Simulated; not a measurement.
# AgB2 (P6/mmm): notebook, part 2 of 2

The steps go on from the part before.

## 5. Single point, HSE06 form with a typed share of exact exchange

input reads:

```
crystal:
  lattice:
    - [3.0, 0.0, 0.0]
    - [-1.5, 2.5980762114, 0.0]
    - [0.0, 0.0, 3.24]
  atoms:
    - { symbol: Ag, position: [0.0, 0.0, 0.0] }
    - { symbol: B, position: [0.6666666667, 0.3333333333, 0.5] }
    - { symbol: B, position: [0.3333333333, 0.6666666667, 0.5] }
hamiltonian:
  xc: { exchange: pbe, correlation: pbe, exx: { coeff: 0.25, omega: 0.3 } }
  pseudopotentials: { kind: paw }
kpoints:
  mp_grid: { grid: [5, 5, 4] }
scf:
  occupations: { method: fermi_dirac, width: 0.05 }
output:
  forces: true
  stress: true
  eigenvalues: true
```

Potentials or basis: built-in PAW.

Log:

```text
Warning: output.stress: scf.convergence.dr2_threshold = 1e-7 eV (the SCF's general default) is looser than the 3e-10 eV advised for a printed stress (1e-10 eV for each atom of the cell: 3). What an SCF threshold leaves in a stress goes as its square root, and in the free energy as the threshold itself, and one threshold admits the most on a small cell: of the crystals measured, under no hybrid functional and no lock of the moments, on runs that ended without the residual-converged pass, on stresses that held no estimate of that error, the worst erred by over 100 MPa in a component at 1e-7 eV an atom and by under 5 at 1e-10. Set scf.convergence.dr2_threshold to 3e-10 eV or tighter. The threshold is an SCF's pass mark: one that does not reach it within its budget of iterations ends unconverged, or closes short of it on a stop that the run arms, and scf.convergence.dr2_threshold's page says what that costs each kind of run
Warning: output.stress: scf.exx.energy_threshold = 1e-6 eV is looser than the 3e-8 eV advised for a stress under a hybrid functional (1e-8 eV for each atom of the cell: 3). Every SCF of the exchange loop can meet its threshold on dr2 while the loop round them stops early: no threshold on dr2 bounds what that leaves in the stress. Set scf.exx.energy_threshold to 3e-8 eV or tighter. The threshold is the loop's pass mark: a loop that does not reach it within its budget of cycles ends unconverged, and scf.exx.energy_threshold's page has the law
GPUs: using 1 of 1 available (devices: 1).
Engine: dft, x86_64-unknown-linux-gnu
Pseudopotentials: kind: paw
Pseudopotential: Ag, paw, valence charge 19, recommended cutoff 420 eV (normal), Ag.paw
Pseudopotential: B, paw, valence charge 3, recommended cutoff 420 eV (normal), B.paw
Functional definition: unnamed
  parameter a_1 = 0.25
  parameter omega_1 = 0.3/angstrom
  exchange = pbe_x + (-a_1)*pbe_x_sr(omega_1) + a_1*exact_x_sr(omega_1)
  correlation = pbe_c
device memory: the entry about to start is reckoned to put 0.4 GiB on a device that reports 34.7 GiB free (of which the cap on the GPU budget leaves the run 18.0 GiB)
GPU FFT provider: cuFFT
GPU libraries: cuBLAS 13.8.2, cuFFT 12.4.0, cuSOLVER 12.3.4
Crystal: 3 atoms, lattice volume = 25.253 Å³
Basis set: ecut = 420 eV, 491 PW (Γ), exchange–correlation on 48×48×48 points (8 copies of the dense FFT grid, shifted against one another)
Bands: 17, of which v1, the nominal top of the filled ones, is band 13 counted from 1 (12 counted from 0)
Symmetry: 24 space group operations
Space group: P6/mmm (ITA 191), of the structure as read, at distance tolerance 2.9e-5 Å
k-points: 15 of 100
Non-local potential: Ag, projectors of the file, l = 0: 3, l = 1: 2, l = 2: 2, l = 3: 1
Non-local potential: B, projectors of the file, l = 0: 2, l = 1: 2, l = 2: 1
PAW form: soft (Blöchl's): semilocal exchange-correlation on the pseudo side does not see the compensation charge
PAW frozen core: Ag, regenerated for the run's functional, and the local potential with it (the file was generated under x = pbe(κ = 0.804, μ = 0.2195149727645171), c = pbe(β = 0.06672455060314922))
PAW frozen core: B, regenerated for the run's functional, and the local potential with it (the file was generated under x = pbe(κ = 0.804, μ = 0.2195149727645171), c = pbe(β = 0.06672455060314922))
PAW one-centre angular grid: Ag, 590 points (default); XC on 96 Gauss nodes
PAW one-centre angular grid: B, 110 points (default); XC on 64 Gauss nodes
Initial density: superposition of atomic densities (neutral atoms: chi_scale 0, normalization atom), corrected by the library's trained network
Initial wavefunctions: pseudopotential atomic-orbital guess
GPU buffer pool allocated for 13824 grid points (all kernels)
GPU transforms: local potential and band sums: pruned to the plane-wave sphere, on 24×24×24
Functional: x = pbe(κ = 0.804, μ = 0.2195149727645171), c = pbe(β = 0.06672455060314922), warm-up for x = pbe(κ = 0.804, μ = 0.2195149727645171) + 0.25 (exact − pbe) at short range (hse, ω = 0.3 Å⁻¹), c = pbe(β = 0.06672455060314922)
SCF iter   1: F=—  HF=-7899.574920 eV  |F-HF|=—  |Δ(HF+E_count)|=         —  Δρ=5.49e-3  dr2=6.71e-3  ethr=1.77e-3  ⟨swp⟩=5.8  Hψ=1015  notcnv=0
preconditioner: auto → none  [insulator: Δε(μ)=0.265 eV  Ē_g=12.745 eV  σ=0.050 eV  W_gap=0.84  n_scr=8 (ndim 8)  ℏωp=30.5 eV  f_vac=0.000  D(μ)=0.87/eV (n_scr^D=8)]
SCF iter   2: F=—  HF=-7899.573137 eV  |F-HF|=—  |Δ(HF+E_count)|=   1.78e-3  Δρ=2.26e-3  dr2=1.13e-3  ethr=2.68e-5  ⟨swp⟩=3.1  Hψ=512  notcnv=0
iter 3 solved again at ethr=1.10e-7 eV; its pass at ethr=4.51e-6 eV (dr2=2.74e-5 eV) is discarded
SCF iter   3: F=—  HF=-7899.572903 eV  |F-HF|=—  |Δ(HF+E_count)|=   2.34e-4  Δρ=4.62e-4  dr2=2.61e-5  ethr=1.10e-7  ⟨swp⟩=2.7  Hψ=1033  notcnv=0
SCF iter   4: F=—  HF=-7899.572897 eV  |F-HF|=—  |Δ(HF+E_count)|=   5.91e-6  Δρ=1.01e-4  dr2=7.12e-7  ethr=1.05e-7  ⟨swp⟩=3.0  Hψ=567  notcnv=0
SCF iter   5: F=—  HF=-7899.572898 eV  |F-HF|=—  |Δ(HF+E_count)|=   5.30e-7  Δρ=1.11e-5  dr2=6.66e-9  ethr=2.85e-9  ⟨swp⟩=2.6  Hψ=458  notcnv=0
[... 22 lines left out ...]
SCF 2 stopped early in 7 iterations: F = -7902.881757 eV  dr2 = 1.37e-6
hybrid outer 1: dexx = +4.585e-3 eV, tail = 1.07e-5 eV
GPU FFT provider: cuFFT
GPU libraries: cuBLAS 13.8.2, cuFFT 12.4.0, cuSOLVER 12.3.4
GPU buffer pool allocated for 13824 grid points (all kernels)
GPU transforms: local potential and band sums: pruned to the plane-wave sphere, on 24×24×24
Exchange kernel: α = 0.2500, screened, ω = 0.3000 Å⁻¹, Wigner–Seitz truncation, v(0) = 501.8387 eV·Å³, q-mesh 5×5×4, nearest image of the exchange supercell L = 12.96 Å, pair-density grid 15×15×15, without the augmentation charges, whose exchange is taken in its separable form by FFT convolution over the k-point mesh (sized by the pseudopotential files, 18×18×24 at the most), smooth part of the exact exchange by density-matrix convolution in up to 955.9 MiB of GPU memory as planned if the GPU has room (build and FFT work areas not counted)
Frozen-core exchange: fock
SCF iter   1: F=—  HF=-7902.881779 eV  |F-HF|=—  |Δ(HF+E_count)|=         —  Δρ=4.81e-5  dr2=2.71e-7  ethr=2.14e-7  ⟨swp⟩=3.4  Hψ=603  notcnv=0
preconditioner: auto → none  [insulator: Δε(μ)=0.117 eV  Ē_g=14.361 eV  σ=0.050 eV  W_gap=0.52  n_scr=8 (ndim 8)  ℏωp=30.5 eV  f_vac=0.000  D(μ)=1.36/eV (n_scr^D=20)]
SCF iter   2: F=—  HF=-7902.881779 eV  |F-HF|=—  |Δ(HF+E_count)|=   4.68e-8  Δρ=1.64e-5  dr2=3.90e-8  ethr=9.53e-10  ⟨swp⟩=3.0  Hψ=544  notcnv=0
SCF iter   3: F=-7902.881779 eV  HF=-7902.881779 eV  |F-HF|=7.17e-9  |Δ(HF+E_count)|=   1.03e-7  Δρ=5.77e-6  dr2=1.10e-8  ethr=5.95e-11  ⟨swp⟩=3.6  Hψ=679  notcnv=0
SCF 3 converged in 3 iterations: F = -7902.881779 eV  dr2 = 1.10e-8
  Residual-converged pass: ⟨swp⟩=2.0  Hψ=426  notcnv=0  max |occ|·‖R‖ = 2.1e-6 eV (tolerance 2.4e-6 eV)  dr2=1.10e-8  dr2_onsite=3.44e-10  max |Δocc| = 2.5e-12
hybrid outer 2: dexx = +1.894e-7 eV, tail = 3.07e-8 eV, Δε = 9.89e-4 eV (about 5.35e-5 eV left of the loop's levels)
hybrid SCF converged: 2 outer / 10 inner (+6 warm-up), last move |dexx| = 1.89e-7 eV, tail = 3.07e-8 eV
Stability not checked: this state was not tested for a lower state beside it, because the functional holds exact exchange (a hybrid, or Hartree-Fock), whose exchange loop this test does not read (fock_operator; see scf.lower_state_search)
Free energy (F): -7902.881779 eV
Frozen-core exchange: fock
Harris-Foulkes:  -7902.881779 eV  (|F-HF|=7.17e-9)
Internal energy: -7902.871324 eV  (E = F + TS)
E sigma→0 (E₀):  -7902.876551 eV
Entropy (-TS):   -0.010455 eV (-3.485 meV/atom)
Fermi energy:    18.109809 eV
--- Per-component energies (eV) ---
  E_band       = -212.579487
  E_kinetic    = 634.265862
  E_local      = -2350.131252  (includes V_loc(G=0)·N_el)
  E_nonlocal   = 105.379768
  E_hartree    = 1093.778484
  E_xc         = -206.376093
  E_vxc        = -254.920687  (∫ρ·V_xc dr)
  E_exx        = -86.607022  (= α·E_x^exact, valence–valence)
  E_paw        = -4022.979242  (= ΣΔE_a)
  E_vpaw       = -361.517661  (= ΣTr[D̂ρ^β])
  E_aug_tail   = 0.000328  (compensation charges beyond the density's cutoff)
  E_ewald      = -3069.599408
  E_core_change = -0.602748  (= ΣΔE_core)
  E_smearing   = -0.010455  (= −TS)
  E_closure    = -0.000000  (closes the sum)
  Σ components = -7902.881779   (vs F -7902.881779, Δ=-9.09e-13)
--- Forces (eV/Å), atoms counted from 1 ---
  atom   1  Ag     0.00000000     0.00000000     0.00000000
  atom   2  B      0.00000000     0.00000000     0.00000000
  atom   3  B     -0.00000000    -0.00000000     0.00000000
  max |Σ_I F_I| component: 1.39e-17 eV/Å
--- Stress (GPa, compression-positive) ---
       39.102493      -0.000000       0.000000
       -0.000000      39.102493       0.000000
        0.000000       0.000000      77.667993
  P = ⅓ Tr σ = 51.9577 GPa (519.577 kbar)
--- Band table (eV; the first three rows and the last of 15) ---
  k-point 0: bands = ["-79.4898", "-41.6455", "-41.6455", "-41.6286", "2.3558", "10.0969", "10.6774", "10.6774", "12.3240", "12.3240", "14.8937", "19.2736", "19.2736", "24.5280", "24.5280", "24.6682", "26.2577"]
  k-point 1: bands = ["-79.4892", "-41.6439", "-41.6439", "-41.6424", "3.2078", "9.4743", "10.9658", "10.9658", "11.9224", "11.9224", "13.2294", "18.5905", "18.5905", "26.0906", "26.1302", "26.1302", "28.3478"]
  k-point 2: bands = ["-79.4886", "-41.6562", "-41.6424", "-41.6424", "4.6410", "7.7737", "11.2988", "11.2988", "11.5658", "11.5658", "12.6179", "17.8896", "17.8896", "25.9339", "28.2479", "28.2479", "29.6245"]
  k-point 14: bands = ["-79.4804", "-41.7283", "-41.6884", "-41.6413", "6.4712", "8.1263", "10.0313", "11.0553", "11.3980", "12.7277", "15.9618", "16.4193", "16.9867", "19.4225", "23.7592", "27.4229", "32.6564"]
```

Run time: 40 s. Hardware: 1 × NVIDIA H100 80GB HBM3 with 2 threads of AMD EPYC 7R13 (Zen 3), shared host; peak memory 1.5 GiB.

What came out:

* Free energy: -7902.8818 eV
* Pressure: 52.0 GPa
* Band gap on the k mesh: none (metal or under the smearing width)

Caveat: the k mesh is coarse (spacing up to 0.48 Å⁻¹), so the values aren't converged, least of all with exact exchange; the pressure on the cell as given is tens of GPa; the PAW data sets come from PBE, with cores solved anew for the run's functional, which leaves a small shift of forces and pressure; the thresholds are loose for stress.

## 6. Summary

```csv
screening (1/Å),gap on the mesh (eV),pressure (GPa)
0.1,none,51.7
0.15,none,51.5
0.2,none,51.6
0.3,none,52.0
```

Alike in all rows: task single point; level HSE06 form with a typed share of exact exchange; potentials or basis built-in PAW; no spin polarisation; cell as given; k mesh 5 × 5 × 4; cutoff (eV) 420; smearing fermi-dirac 0.05 eV; the mesh is coarse, so values aren't converged.

Caveats: all runs use coarse meshes; the pressure on the cell as given is tens of GPa; the PAW data sets come from PBE, with cores solved anew for the run's functional, which leaves a small shift of forces and pressure; the thresholds are loose for stress.

Total energies depend on the potentials used, so only differences within one code and one set of settings carry meaning.
